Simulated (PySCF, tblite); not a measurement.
# Me2Si(SMe)2: infrared bands and NMR shifts

Aim: predict the infrared bands and NMR shifts of Me2Si(SMe)2 (`CS[Si](C)(C)SC`).

Computed with tblite 0.8.0 and PySCF 2.14.0, with density-fitted response routines of our own, on a single molecule in the gas phase. Atoms count from 0, in the outputs and in this text.

## 1. The molecule as given

19 atoms, charge 0, multiplicity 1; geometry from: GFN2-xTB.

Bonds of the start (Å): C0–S1 1.82, S1–Si2 2.17, Si2–C3 1.90, Si2–C4 1.90, Si2–S5 2.17, S5–C6 1.82, C0–H7 1.09, C0–H8 1.08, C0–H9 1.09, C3–H10 1.08, C3–H11 1.09, C3–H12 1.09, C4–H13 1.09, C4–H14 1.08, C4–H15 1.09, C6–H16 1.09, C6–H17 1.09, C6–H18 1.08.

## 2. Harmonic vibrations with GFN2-xTB

The job: settings as JSON, then the geometry in Å.

```
{"job": {"kind": "ir", "xc": "GFN2-xTB", "basis": "xTB"}, "charge": 0, "multiplicity": 1}
C     -2.210884    -1.458044     0.114945
S     -1.127094    -0.677672    -1.123537
Si     0.046129     0.628121     0.157204
C     -1.041039     1.832694     1.140414
C      1.284343     1.483179    -0.998443
S      1.030811    -0.605289     1.650264
C      1.975373    -1.728567     0.570559
H     -1.617919    -1.790466     0.961531
H     -2.680810    -2.306545    -0.370574
H     -2.966138    -0.746527     0.432908
H     -0.427727     2.551398     1.673805
H     -1.645955     1.310391     1.875715
H     -1.705899     2.380832     0.480197
H      1.796787     0.766035    -1.632927
H      0.774107     2.187002    -1.647651
H      2.031103     2.028806    -0.430100
H      2.821904    -1.195517     0.149385
H      1.330162    -2.105732    -0.217294
H      2.322945    -2.544845     1.194970
```

**Question.** This job is followed by: GIAO PBE0/pcSseg-1 NMR shielding, non-relativistic, gas phase. What will the session give for the following? strongest single infrared mode (GFN2-xTB); zero-point energy (GFN2-xTB); 13C shifts against TMS (PBE0/pcSseg-1, means over atoms taken as alike); 1H shifts against TMS (PBE0/pcSseg-1, means over atoms taken as alike); 33S shifts against CS2 (PBE0/pcSseg-1, means over atoms taken as alike); 29Si shifts against TMS (PBE0/pcSseg-1).

**Answer**, as computed:

| quantity | value |
| --- | --- |
| strongest single infrared mode (GFN2-xTB) | 846 cm⁻¹, 214 km/mol |
| zero-point energy (GFN2-xTB) | 94.7 kcal/mol |
| 13C shifts against TMS (PBE0/pcSseg-1, means over atoms taken as alike) | 13.0, 1.1 ppm |
| 1H shifts against TMS (PBE0/pcSseg-1, means over atoms taken as alike) | 2.08, 0.39 ppm |
| 33S shifts against CS2 (PBE0/pcSseg-1, means over atoms taken as alike) | -174 ppm |
| 29Si shifts against TMS (PBE0/pcSseg-1) | 43.0 ppm |
| measured, and computed on the same scale | Si2 δ 28.1, 43.0 ppm |

In words: No mode is imaginary among the 51: a minimum at this level. GFN2-xTB is a fitted tight-binding method: band positions and strengths are rough. Its intensities can rank the bands wrongly. At PBE0/pcSseg-1: Shielding is most anisotropic at S1, S5 (span 264 ppm, paramagnetic term -383 ppm). The one measured 29Si shift is missed by +14.9 ppm (computed less measured, unscaled). Vibration, temperature and solvent are missing from the calculation, and it holds one conformer, so part of the miss against the measured shifts is not the functional's.

**Sources of the measured values.**

From U. Herzog, Habilitationsschrift, TU Bergakademie Freiberg, 2002/2003, for a solution: 29Si shift of Si2 against TMS 28.14 ppm.

Cost: one of the runs behind this, the PBE0/pcSseg-1 NMR shielding run (19 atoms in its input), took 42 s of wall time on one thread (processor not recorded).
